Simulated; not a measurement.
# Ti3Hg: one candidate structure, part 2 of 2

Aim: relax Ti3Hg from this start, structure reported for this formula (Pm-3n, No. 223), and see where it ends.

DFT r2SCAN, scalar-relativistic, plane waves, PAW. The steps go on from the part before.

## Step 3: The relaxation

input.yaml reads:

```yaml
crystal:
  lattice:
    - [5.187, 0.0, 0.0]
    - [0.0, 5.187, 0.0]
    - [0.0, 0.0, 5.187]
  atoms:
    - { symbol: Ti, position: [0.25, 0.0, 0.5] }
    - { symbol: Ti, position: [0.5, 0.75, 0.0] }
    - { symbol: Ti, position: [0.75, 0.0, 0.5] }
    - { symbol: Ti, position: [0.5, 0.25, 0.0] }
    - { symbol: Ti, position: [0.0, 0.5, 0.75] }
    - { symbol: Ti, position: [0.0, 0.5, 0.25] }
    - { symbol: Hg, position: [0.0, 0.0, 0.0] }
    - { symbol: Hg, position: [0.5, 0.5, 0.5] }
basis:
  ecutwfc: 500
kpoints:
  mp_grid: { grid: [8, 8, 8] }
hamiltonian:
  xc: r2scan
scf:
  occupations: { method: gaussian, width: 0.1 }
output:
  forces: true
  stress: true
  eigenvalues: true
relax:
  adjacent_minimum: "off"
  f_tol: 0.01
  max_steps: 80
  cell: { stress_tol: 0.05 }
```

Started as:

```console
$ dft run input.yaml --threads 1 --pin off --max-ram 2560MiB --backend cpu --events-out ev --progress --plain --runs-dir out
```

Standard output:

```text
Warning: RAYON_NUM_THREADS=1 ignored (pool sized by the plan → 1); use --threads N
Engine: dft, aarch64-unknown-linux-gnu
Pseudopotentials: kind: paw
Pseudopotential: Ti, paw, valence charge 12, recommended cutoff 500 eV (meta_gga), Ti.paw
Pseudopotential: Hg, paw, valence charge 20, recommended cutoff 500 eV (meta_gga), Hg.paw
Functional definition: r2SCAN
  parameter k0 = 0.174
  parameter k1 = 0.065
  parameter a1 = 4.9479
  exchange = r2scan_x(k0 = k0, k1 = k1, a1 = a1)
  correlation = r2scan_c
Crystal: 8 atoms, lattice volume = 139.556 Å³
Basis set: ecut = 500 eV, 3575 PW (Γ), exchange–correlation on 160×160×160 points (64 copies of the dense FFT grid, shifted against one another)
Bands: 68, of which v1, the nominal top of the filled ones, is band 56 counted from 1 (55 counted from 0)
Symmetry: 48 space group operations
Space group: Pm-3n (ITA 223), of the structure as read, at distance tolerance 5.2e-5 Å
k-points: 35 of 512
Non-local potential: Ti, projectors of the file, l = 0: 3, l = 1: 2, l = 2: 3, l = 3: 1
Non-local potential: Hg, projectors of the file, l = 0: 3, l = 1: 2, l = 2: 2, l = 3: 1
PAW form: soft (Blöchl's): semilocal exchange-correlation on the pseudo side does not see the compensation charge
PAW frozen core: Ti, regenerated for the run's functional (the file was generated under x = pbe(κ = 0.804, μ = 0.2195149727645171), c = pbe(β = 0.06672455060314922))
PAW frozen core: Hg, regenerated for the run's functional (the file was generated under x = pbe(κ = 0.804, μ = 0.2195149727645171), c = pbe(β = 0.06672455060314922))
PAW one-centre angular grid: Ti, 590 points (default); XC on 160 Gauss nodes
PAW one-centre angular grid: Hg, 590 points (default); XC on 160 Gauss nodes
Initial density: superposition of atomic densities (neutral atoms: chi_scale 0, normalization atom), corrected by the library's trained network
Initial wavefunctions: pseudopotential atomic-orbital guess
Functional: x = r2scan, c = r2scan; τ floored in thin density (d = 2e-4 eV/Å³)
SCF iter   1: F=—  HF=-42682.994010 eV  |F-HF|=—  |Δ(HF+E_count)|=         —  Δρ=1.62e-2  dr2=4.14e-1  dr2_τ=8.83e-2  ethr=1.77e-3  ⟨swp⟩=4.2  Hψ=7528  notcnv=0
preconditioner: auto → Kerker (q_TF=auto, 2.630 Å⁻¹)  [metal: Δε(μ)=0.045 eV  Ē_g=6.247 eV  σ=0.100 eV  W_gap=0.25  n_scr=32 (ndim 8)  ℏωp=21.8 eV  f_vac=0.000  D(μ)=6.25/eV (n_scr^D=56)]
SCF iter   2: F=—  HF=-42683.098429 eV  |F-HF|=—  |Δ(HF+E_count)|=   1.04e-1  Δρ=5.45e-3  dr2=4.47e-2  dr2_τ=4.98e-3  ethr=3.70e-4  ⟨swp⟩=2.3  Hψ=4464  notcnv=0  defer=179
SCF iter   3: F=—  HF=-42683.100685 eV  |F-HF|=—  |Δ(HF+E_count)|=   2.26e-3  Δρ=2.59e-3  dr2=6.35e-3  dr2_τ=5.63e-4  ethr=3.99e-5  ⟨swp⟩=2.0  Hψ=2873  notcnv=0  defer=179
SCF iter   4: F=—  HF=-42683.104341 eV  |F-HF|=—  |Δ(HF+E_count)|=   3.66e-3  Δρ=5.45e-4  dr2=3.41e-4  dr2_τ=3.26e-5  ethr=5.67e-6  ⟨swp⟩=2.8  Hψ=4050  notcnv=0  defer=179
SCF iter   5: F=—  HF=-42683.104518 eV  |F-HF|=—  |Δ(HF+E_count)|=   1.76e-4  Δρ=1.86e-4  dr2=4.11e-5  dr2_τ=1.13e-6  ethr=3.04e-7  ⟨swp⟩=2.0  Hψ=2936  notcnv=0  defer=179
SCF iter   6: F=—  HF=-42683.104560 eV  |F-HF|=—  |Δ(HF+E_count)|=   4.21e-5  Δρ=4.64e-5  dr2=1.86e-6  dr2_τ=1.59e-7  ethr=3.67e-8  ⟨swp⟩=2.0  Hψ=3079  notcnv=0  defer=179
SCF iter   7: F=—  HF=-42683.104562 eV  |F-HF|=—  |Δ(HF+E_count)|=   1.91e-6  Δρ=1.45e-5  dr2=3.46e-7  dr2_τ=1.73e-8  ethr=1.66e-9  ⟨swp⟩=2.0  Hψ=3068  notcnv=0  defer=179
SCF iter   8: F=-42683.104562 eV  HF=-42683.104562 eV  |F-HF|=7.93e-10  |Δ(HF+E_count)|=   1.11e-7  Δρ=3.25e-6  dr2=1.55e-8  dr2_τ=5.35e-10  ethr=8.93e-11  ⟨swp⟩=10.3  Hψ=9480  notcnv=0
SCF 1 converged in 8 iterations: F = -42683.104562 eV  dr2 = 1.55e-8
relax step   1: F+E_penalty+E_count = -42683.10456202 eV  Δ(F+E_penalty+E_count) = +0.000e0 eV  max|allowed force component| = 1.128e-17 eV/Å  Δτ_max = 0.0000 Å  P = -1.355 GPa  Ω = 139.556 Å³  (8 SCF iters, dr2 threshold 1.00e-7 eV, accepted)
Crystal: 8 atoms, lattice volume = 135.922 Å³
Basis set: ecut = 500 eV, 3407 PW (Γ), exchange–correlation on 160×160×160 points (64 copies of the dense FFT grid, shifted against one another)
Initial density: handed on by an earlier stage of this run
Initial wavefunctions: those handed on with the density
iter 1 solved again at ethr=4.26e-5 eV; its pass at ethr=3.10e-3 eV (dr2=4.77e-2 eV) is discarded
SCF iter   1: F=—  HF=-42683.010193 eV  |F-HF|=—  |Δ(HF+E_count)|=         —  Δρ=4.06e-3  dr2=4.66e-2  dr2_τ=7.21e-2  ethr=4.26e-5  ⟨swp⟩=1.0  Hψ=11462  notcnv=0
preconditioner: auto → Kerker (q_TF=auto, 2.642 Å⁻¹)  [metal: Δε(μ)=0.070 eV  Ē_g=6.037 eV  σ=0.100 eV  W_gap=0.38  n_scr=32 (ndim 8)  ℏωp=22.1 eV  f_vac=0.000  D(μ)=5.63/eV (n_scr^D=56)]
SCF iter   2: F=—  HF=-42683.101653 eV  |F-HF|=—  |Δ(HF+E_count)|=   9.15e-2  Δρ=1.54e-3  dr2=8.02e-3  dr2_τ=5.01e-4  ethr=4.16e-5  ⟨swp⟩=2.2  Hψ=3604  notcnv=0
SCF iter   3: F=—  HF=-42683.100047 eV  |F-HF|=—  |Δ(HF+E_count)|=   1.61e-3  Δρ=6.96e-4  dr2=1.01e-3  dr2_τ=3.85e-5  ethr=7.16e-6  ⟨swp⟩=2.0  Hψ=3152  notcnv=0
SCF iter   4: F=—  HF=-42683.099873 eV  |F-HF|=—  |Δ(HF+E_count)|=   1.74e-4  Δρ=1.80e-4  dr2=4.09e-5  dr2_τ=4.70e-6  ethr=9.04e-7  ⟨swp⟩=2.1  Hψ=3276  notcnv=0
SCF iter   5: F=—  HF=-42683.099885 eV  |F-HF|=—  |Δ(HF+E_count)|=   1.20e-5  Δρ=6.24e-5  dr2=4.77e-6  dr2_τ=4.86e-7  ethr=3.65e-8  ⟨swp⟩=2.9  Hψ=4292  notcnv=0
SCF iter   6: F=-42683.099885 eV  HF=-42683.099886 eV  |F-HF|=1.89e-7  |Δ(HF+E_count)|=   7.42e-7  Δρ=2.08e-5  dr2=5.88e-7  dr2_τ=4.99e-8  ethr=7.14e-10  ⟨swp⟩=6.7  Hψ=9066  notcnv=0
SCF 2 converged in 6 iterations: F = -42683.099885 eV  dr2 = 5.88e-7
relax step   2: F+E_penalty+E_count = -42683.09988548 eV  Δ(F+E_penalty+E_count) = +4.677e-3 eV  max|allowed force component| = 3.325e-17 eV/Å  Δτ_max = 0.0000 Å  P = +2.070 GPa  Ω = 135.922 Å³  energy of the carried Pulay correction = +2.540e-3 eV  (6 SCF iters, dr2 threshold 8.00e-7 eV, rejected (line search))
Crystal: 8 atoms, lattice volume = 138.096 Å³
Basis set: ecut = 500 eV, 3431 PW (Γ), exchange–correlation on 160×160×160 points (64 copies of the dense FFT grid, shifted against one another)
iter 1 solved again at ethr=1.48e-5 eV; its pass at ethr=3.10e-3 eV (dr2=1.66e-2 eV) is discarded
SCF iter   1: F=—  HF=-42683.078901 eV  |F-HF|=—  |Δ(HF+E_count)|=         —  Δρ=2.45e-3  dr2=1.69e-2  dr2_τ=2.66e-2  ethr=1.48e-5  ⟨swp⟩=1.9  Hψ=11651  notcnv=0
preconditioner: auto → Kerker (q_TF=auto, 2.635 Å⁻¹)  [metal: Δε(μ)=0.057 eV  Ē_g=6.084 eV  σ=0.100 eV  W_gap=0.31  n_scr=32 (ndim 8)  ℏωp=21.9 eV  f_vac=0.000  D(μ)=5.86/eV (n_scr^D=56)]
SCF iter   2: F=—  HF=-42683.112670 eV  |F-HF|=—  |Δ(HF+E_count)|=   3.38e-2  Δρ=9.48e-4  dr2=3.12e-3  dr2_τ=1.80e-4  ethr=1.48e-5  ⟨swp⟩=2.3  Hψ=3653  notcnv=0
SCF iter   3: F=—  HF=-42683.112050 eV  |F-HF|=—  |Δ(HF+E_count)|=   6.20e-4  Δρ=4.35e-4  dr2=3.93e-4  dr2_τ=1.86e-5  ethr=2.79e-6  ⟨swp⟩=2.0  Hψ=3161  notcnv=0
SCF iter   4: F=—  HF=-42683.111980 eV  |F-HF|=—  |Δ(HF+E_count)|=   6.96e-5  Δρ=1.42e-4  dr2=3.39e-5  dr2_τ=3.80e-6  ethr=3.51e-7  ⟨swp⟩=2.1  Hψ=3360  notcnv=0
SCF iter   5: F=—  HF=-42683.111961 eV  |F-HF|=—  |Δ(HF+E_count)|=   1.89e-5  Δρ=4.59e-5  dr2=2.61e-6  dr2_τ=1.80e-7  ethr=3.03e-8  ⟨swp⟩=2.4  Hψ=3403  notcnv=0
SCF iter   6: F=—  HF=-42683.111967 eV  |F-HF|=—  |Δ(HF+E_count)|=   5.73e-6  Δρ=1.33e-5  dr2=2.37e-7  dr2_τ=1.97e-8  ethr=2.33e-9  ⟨swp⟩=2.0  Hψ=4295  notcnv=0
SCF iter   7: F=—  HF=-42683.111967 eV  |F-HF|=—  |Δ(HF+E_count)|=   3.19e-8  Δρ=2.96e-6  dr2=9.82e-9  dr2_τ=6.16e-10  ethr=2.12e-10  ⟨swp⟩=2.0  Hψ=3230  notcnv=0
SCF iter   8: F=—  HF=-42683.111967 eV  |F-HF|=—  |Δ(HF+E_count)|=   5.00e-9  Δρ=1.14e-6  dr2=1.68e-9  dr2_τ=1.16e-10  ethr=8.76e-12  ⟨swp⟩=2.9  Hψ=4280  notcnv=0
SCF iter   9: F=—  HF=-42683.111967 eV  |F-HF|=—  |Δ(HF+E_count)|=  4.73e-10  Δρ=3.97e-7  dr2=2.15e-10  dr2_τ=9.90e-12  ethr=1.50e-12  ⟨swp⟩=2.0  Hψ=3225  notcnv=0
SCF iter  10: F=-42683.111967 eV  HF=-42683.111967 eV  |F-HF|=0.00e0  |Δ(HF+E_count)|=  7.28e-12  Δρ=9.14e-8  dr2=1.26e-11  dr2_τ=5.73e-13  ethr=1.00e-12  ⟨swp⟩=4.8  Hψ=7156  notcnv=0
SCF 3 converged in 10 iterations: F = -42683.111967 eV  dr2 = 1.26e-11
relax step   3: F+E_penalty+E_count = -42683.11196701 eV  Δ(F+E_penalty+E_count) = -7.405e-3 eV  max|allowed force component| = 1.879e-17 eV/Å  Δτ_max = 0.0000 Å  P = -0.035 GPa  Ω = 138.096 Å³  energy of the carried Pulay correction = +1.013e-3 eV  (10 SCF iters, accepted)
Initial wavefunctions: pseudopotential atomic-orbital guess (no wavefunctions were taken with the density)
iter 1 solved again at ethr=1.10e-7 eV; its pass at ethr=3.10e-3 eV (dr2=1.23e-4 eV) is discarded
SCF iter   1: F=—  HF=-42683.110992 eV  |F-HF|=—  |Δ(HF+E_count)|=         —  Δρ=3.04e-5  dr2=1.54e-7  dr2_τ=1.76e-6  ethr=1.10e-7  ⟨swp⟩=3.4  Hψ=13219  notcnv=0
preconditioner: auto → Kerker (q_TF=auto, 2.635 Å⁻¹)  [metal: Δε(μ)=0.054 eV  Ē_g=6.042 eV  σ=0.100 eV  W_gap=0.30  n_scr=32 (ndim 8)  ℏωp=21.9 eV  f_vac=0.000  D(μ)=5.82/eV (n_scr^D=56)]
SCF iter   2: F=—  HF=-42683.111002 eV  |F-HF|=—  |Δ(HF+E_count)|=   9.93e-6  Δρ=1.62e-5  dr2=5.34e-8  dr2_τ=4.98e-8  ethr=1.37e-10  ⟨swp⟩=2.2  Hψ=4354  notcnv=0
SCF iter   3: F=—  HF=-42683.111002 eV  |F-HF|=—  |Δ(HF+E_count)|=   7.39e-8  Δρ=2.21e-6  dr2=2.86e-9  dr2_τ=1.00e-9  ethr=4.77e-11  ⟨swp⟩=2.9  Hψ=4190  notcnv=0
SCF iter   4: F=—  HF=-42683.111002 eV  |F-HF|=—  |Δ(HF+E_count)|=  8.51e-10  Δρ=5.03e-7  dr2=2.11e-10  dr2_τ=3.87e-11  ethr=2.55e-12  ⟨swp⟩=2.4  Hψ=3996  notcnv=0
SCF iter   5: F=-42683.111002 eV  HF=-42683.111002 eV  |F-HF|=2.91e-11  |Δ(HF+E_count)|=  1.75e-10  Δρ=1.59e-7  dr2=3.86e-11  dr2_τ=1.92e-12  ethr=1.00e-12  ⟨swp⟩=5.7  Hψ=7700  notcnv=0
SCF 4 converged in 5 iterations: F = -42683.111002 eV  dr2 = 3.86e-11
relax step   4: F+E_penalty+E_count = -42683.11100191 eV  Δ(F+E_penalty+E_count) = +9.651e-4 eV  max|allowed force component| = 1.590e-17 eV/Å  Δτ_max = 0.0000 Å  P = -0.040 GPa  Ω = 138.096 Å³  stress off target by 3.98e-2 GPa  SCF on the basis re-selected at this cell (its energy is not comparable with the rows above)  (5 SCF iters)
basis re-selected at this cell: Δ(F+E_penalty+E_count) = +9.651e-4 eV, ΔP = -0.004 GPa vs the last step (what re-selecting the basis moved, of the pressure what is left beyond the Pulay correction that the steps carried, after the strain that the cell walked since its last selection, with what the two solves' SCF thresholds leave and, on support functions, any second-order correction that the steps lacked; it is no measure of the basis error at this ecutwfc). This SCF's stress stands 3.98e-2 GPa from its target on what of the cell is left free (relax.cell.stress_tol is 5.00e-2 GPa) and its largest allowed force component is 1.59e-17 eV/Å (relax.f_tol is 1.00e-2 eV/Å): within both
SCF converged after 5 iterations
Free energy (F): -42683.111002 eV
Harris-Foulkes:  -42683.111002 eV  (|F-HF|=2.91e-11)
Internal energy: -42683.081922 eV  (E = F + TS)
E sigma→0 (E₀):  -42683.096462 eV
Entropy (-TS):   -0.029080 eV (-3.635 meV/atom)
Fermi energy:    15.474766 eV
--- Per-component energies (eV) ---
  E_band       = -1693.489794
  E_kinetic    = 2846.586689
  E_local      = -9507.941250  (includes V_loc(G=0)·N_el)
  E_nonlocal   = 182.922130
  E_hartree    = 4033.098667
  E_xc         = -980.205460
  E_vxc        = -1387.082250  (∫ρ·V_xc dr)
  E_paw        = -26276.187027  (= ΣΔE_a)
  E_vpaw       = -1990.441065  (= ΣTr[D̂ρ^β])
  E_aug_tail   = 0.001261  (compensation charges beyond the density's cutoff)
  E_vtau       = 96.267670  (kinetic-family band-sum trace: ∫τ·v_τ [+ j·A + Jᵃ·Aᵃ] dr)
  E_ewald      = -12979.538334
  E_core_change = -1.818598  (= ΣΔE_core)
  E_smearing   = -0.029080  (= −TS)
  E_closure    = -0.000000  (closes the sum)
  Σ components = -42683.111002   (vs F -42683.111002, Δ=0.00e0)
--- Forces (eV/Å), atoms counted from 1 ---
  atom   1  Ti    -0.00000000    -0.00000000    -0.00000000
  atom   2  Ti    -0.00000000    -0.00000000    -0.00000000
  atom   3  Ti     0.00000000     0.00000000    -0.00000000
  atom   4  Ti     0.00000000     0.00000000    -0.00000000
  atom   5  Ti    -0.00000000    -0.00000000    -0.00000000
  atom   6  Ti    -0.00000000    -0.00000000     0.00000000
  atom   7  Hg    -0.00000000    -0.00000000     0.00000000
  atom   8  Hg     0.00000000     0.00000000     0.00000000
  max |Σ_I F_I| component: 1.16e-17 eV/Å
--- Stress (GPa, compression-positive) ---
       -0.039751      -0.000000      -0.000000
       -0.000000      -0.039751       0.000000
        0.000000       0.000000      -0.039751
  P = ⅓ Tr σ = -0.0398 GPa (-0.398 kbar)
--- Band table (eV; the first three rows and the last of 35) ---
  k-point 0: bands = ["-102.7170", "-102.7169", "-50.4614", "-50.4614", "-50.4614", "-50.4611", "-50.4611", "-50.4611", "-43.6555", "-43.6095", "-43.6095", "-43.4716", "-43.4716", "-43.4716", "-19.2127", "-19.2127", "-19.1225", "-18.9761", "-18.9761", "-18.9761", "-18.7779", "-18.7779", "-18.7779", "-18.7674", "-18.7674", "-18.7674", "-18.7174", "-18.7174", "-18.7174", "-18.1801", "-18.1801", "-18.1801", "6.8903", "7.2593", "7.2593", "7.3831", "7.3831", "7.3831", "7.4448", "7.4448", "7.6349", "7.6349", "7.6349", "9.6209", "13.3901", "13.3901", "13.3901", "14.0382", "14.0382", "14.0382", "14.0575", "14.0575", "14.0575", "14.1129", "14.1129", "14.4767", "15.1287", "16.0367", "16.0367", "16.1448", "16.1448", "16.1448", "17.7817", "17.7817", "17.7817", "18.4139", "18.4139", "18.8240"]
  k-point 1: bands = ["-102.7170", "-102.7170", "-50.4614", "-50.4614", "-50.4614", "-50.4612", "-50.4611", "-50.4611", "-43.6525", "-43.6107", "-43.6055", "-43.4774", "-43.4716", "-43.4716", "-19.2115", "-19.1942", "-19.1098", "-18.9752", "-18.9752", "-18.9656", "-18.7909", "-18.7909", "-18.7757", "-18.7747", "-18.7527", "-18.7527", "-18.7201", "-18.7201", "-18.7197", "-18.2201", "-18.1802", "-18.1802", "6.9916", "7.2602", "7.2739", "7.3824", "7.3824", "7.3909", "7.4382", "7.4439", "7.6159", "7.6159", "7.6232", "9.5516", "13.1548", "13.4329", "13.4329", "13.6523", "13.9788", "14.0489", "14.0489", "14.1147", "14.1147", "14.3458", "14.4029", "14.6439", "15.1823", "16.0331", "16.0580", "16.1305", "16.1534", "16.1534", "17.7790", "17.7790", "17.8108", "18.3262", "18.3495", "18.7767"]
  k-point 2: bands = ["-102.7170", "-102.7170", "-50.4614", "-50.4613", "-50.4613", "-50.4612", "-50.4612", "-50.4612", "-43.6450", "-43.6144", "-43.5932", "-43.4938", "-43.4717", "-43.4717", "-19.2082", "-19.1812", "-19.0303", "-18.9728", "-18.9728", "-18.9384", "-18.8027", "-18.8027", "-18.7953", "-18.7691", "-18.7373", "-18.7373", "-18.7263", "-18.7256", "-18.7256", "-18.3328", "-18.1804", "-18.1804", "7.2512", "7.2663", "7.3196", "7.3809", "7.3809", "7.4138", "7.4386", "7.4467", "7.5710", "7.5710", "7.5911", "9.3214", "12.7137", "13.1518", "13.5114", "13.5114", "14.0743", "14.0743", "14.2717", "14.3090", "14.3090", "14.6442", "14.6979", "14.8035", "15.3320", "16.0168", "16.0768", "16.0924", "16.1289", "16.1289", "17.7850", "17.7850", "17.7984", "18.1659", "18.2174", "18.5755"]
  k-point 34: bands = ["-102.7170", "-102.7170", "-50.4614", "-50.4614", "-50.4614", "-50.4614", "-50.4614", "-50.4614", "-43.5486", "-43.5486", "-43.5486", "-43.5486", "-43.5486", "-43.5486", "-18.9368", "-18.9368", "-18.8371", "-18.8371", "-18.8371", "-18.8371", "-18.8371", "-18.8371", "-18.7499", "-18.7499", "-18.7499", "-18.7499", "-18.6654", "-18.6654", "-18.6654", "-18.6654", "-18.6654", "-18.6654", "7.3442", "7.3442", "7.3442", "7.3442", "7.3442", "7.3442", "7.4068", "7.4068", "7.4068", "7.4068", "9.3361", "9.3361", "13.0018", "13.0018", "13.0018", "13.0018", "13.0018", "13.0018", "15.2283", "15.2283", "15.2283", "15.2283", "15.2283", "15.2283", "16.4488", "16.4488", "16.4488", "16.4488", "16.4488", "16.4488", "16.9649", "16.9649", "16.9649", "16.9649", "17.9733", "17.9733"]
--- Relaxed structure (3 steps of the walk, 2 accepted, 1 SCFs on fresh bases) ---
  F+E_penalty+E_count = -42683.11100191 eV   max|allowed force component| = 1.590e-17 eV/Å   (the final SCF, on the basis selected at the relaxed cell)
  cell:  # Å, volume = 138.0956 Å³
    - [5.168842135549786, 2.8888949165808538e-34, 0.0]
    - [2.246918268451775e-34, 5.168842135549786, 0.0]
    - [0.0, 0.0, 5.168842135549786]
  atoms:
    - { symbol: Ti, position: [0.25, 2.7194779660434643e-35, 0.5] }
    - { symbol: Ti, position: [0.5, 0.75, 2.4656600225460746e-36] }
    - { symbol: Ti, position: [0.75, -6.067457506461417e-36, 0.5] }
    - { symbol: Ti, position: [0.5, 0.25, -6.2850157437448944e-37] }
    - { symbol: Ti, position: [-9.790120677756473e-36, 0.5, 0.75] }
    - { symbol: Ti, position: [-1.0563661076986614e-35, 0.5, 0.25] }
    - { symbol: Hg, position: [-4.568722982953021e-36, 1.667946485839991e-36, 1.305349423700863e-36] }
    - { symbol: Hg, position: [0.5, 0.5, 0.5] }
```

Run time: 3.9 min. Hardware: 1 thread of Arm Neoverse V1, shared host; peak memory 0.85 GiB.

Relaxation path:

```
step  energy from step 1 (eV/cell)  largest force component (eV/Å)  pressure (GPa)  volume (Å³)
   1                        0.0000                          0.0000           -1.35       139.56
   2                        0.0047                          0.0000            2.07       135.92
   3                       -0.0074                          0.0000           -0.04       138.10
   4                       -0.0064                          0.0000           -0.04       138.10
```

Step 1 is the start. Step 4 repeats the geometry before it on a plane-wave basis chosen anew for that cell, so its energy need not be comparable with the rows above. Step 2 was tried and not accepted.

|  | before | after | change |
| --- | --- | --- | --- |
| a (Å) | 5.187 | 5.169 | -0.4 % |
| b (Å) | 5.187 | 5.169 | -0.4 % |
| c (Å) | 5.187 | 5.169 | -0.4 % |
| volume (Å³/atom) | 17.44 | 17.26 | -1.0 % |
| shortest distance (Å) | 2.593 | 2.584 | -0.4 % |
| space group (0.01 Å) | Pm-3n | Pm-3n | same |

The run keeps the 48 symmetry operations of the start, so it could not have lowered the symmetry.

## Step 4: The same system, input altered

input.yaml reads:

```yaml
crystal:
  lattice:
    - [5.1688421355, 0.0, 0.0]
    - [0.0, 5.1688421355, 0.0]
    - [0.0, 0.0, 5.1688421355]
  atoms:
    - { symbol: Xx, position: [0.25, 0.0, 0.5] }
    - { symbol: Ti, position: [0.5, 0.75, 0.0] }
    - { symbol: Ti, position: [0.75, 0.0, 0.5] }
    - { symbol: Ti, position: [0.5, 0.25, 0.0] }
    - { symbol: Ti, position: [0.0, 0.5, 0.75] }
    - { symbol: Ti, position: [0.0, 0.5, 0.25] }
    - { symbol: Hg, position: [0.0, 0.0, 0.0] }
    - { symbol: Hg, position: [0.5, 0.5, 0.5] }
basis:
  ecutwfc: 500
kpoints:
  mp_grid: { grid: [8, 8, 8] }
hamiltonian:
  xc: r2scan
scf:
  occupations: { method: gaussian, width: 0.1 }
  max_iter: 100
output:
  forces: true
  eigenvalues: true
  stress: true
```

Started as:

```console
$ dft run input.yaml --threads 1 --pin off --max-ram 2560MiB --backend cpu --events-out ev --progress --plain --runs-dir out
```

Standard output:

```text
Error: YAML parse error: error: line 7 column 17: `Xx` is not an element symbol (H … Og, case-exact)
 --> <input>:7:17
  |
5 |     - [0.0, 0.0, 5.1688421355]
6 |   atoms:
7 |     - { symbol: Xx, position: [0.25, 0.0, 0.5] }
  |                 ^ `Xx` is not an element symbol (H … Og, case-exact)
8 |     - { symbol: Ti, position: [0.5, 0.75, 0.0] }
9 |     - { symbol: Ti, position: [0.75, 0.0, 0.5] }
  |
```

Run time: 0.03 s. Hardware: 1 thread of Arm Neoverse V1, shared host; peak memory 0.02 GiB.

## Step 5: Diagnosis

Nothing was computed: the input was turned down at the start. Its message: «line 7 column 17: `Xx` is not an element symbol (H … Og, case-exact)»

One of the atoms is labelled with something that isn't a chemical symbol in the accepted spelling.

The cure: write the element's symbol correctly.

## Step 6: Results

What follows sums up all 2 parts. Changes of volume or cell count from the first structure of part 1.

Formation energies count from the elements, computed with the same settings in runs not shown here.

```
                          quantity                                                                      value
                              cell  a = 5.169 Å, b = 5.169 Å, c = 5.169 Å, α = 90.00°, β = 90.00°, γ = 90.00°
                       space group                                                            Pm-3n (No. 223)
                            volume                                                              17.26 Å³/atom
                   gap on the mesh                                                               none (metal)
formation energy from the elements                                                             -0.155 eV/atom
```

What this shows: The space group stayed Pm-3n, and from the first guess the volume went from 17.44 to 17.26 Å³/atom. With -0.15 eV/atom it lies under the elements, which doesn't yet make it stable against other compounds of them. The runs treat Hg without spin-orbit coupling.
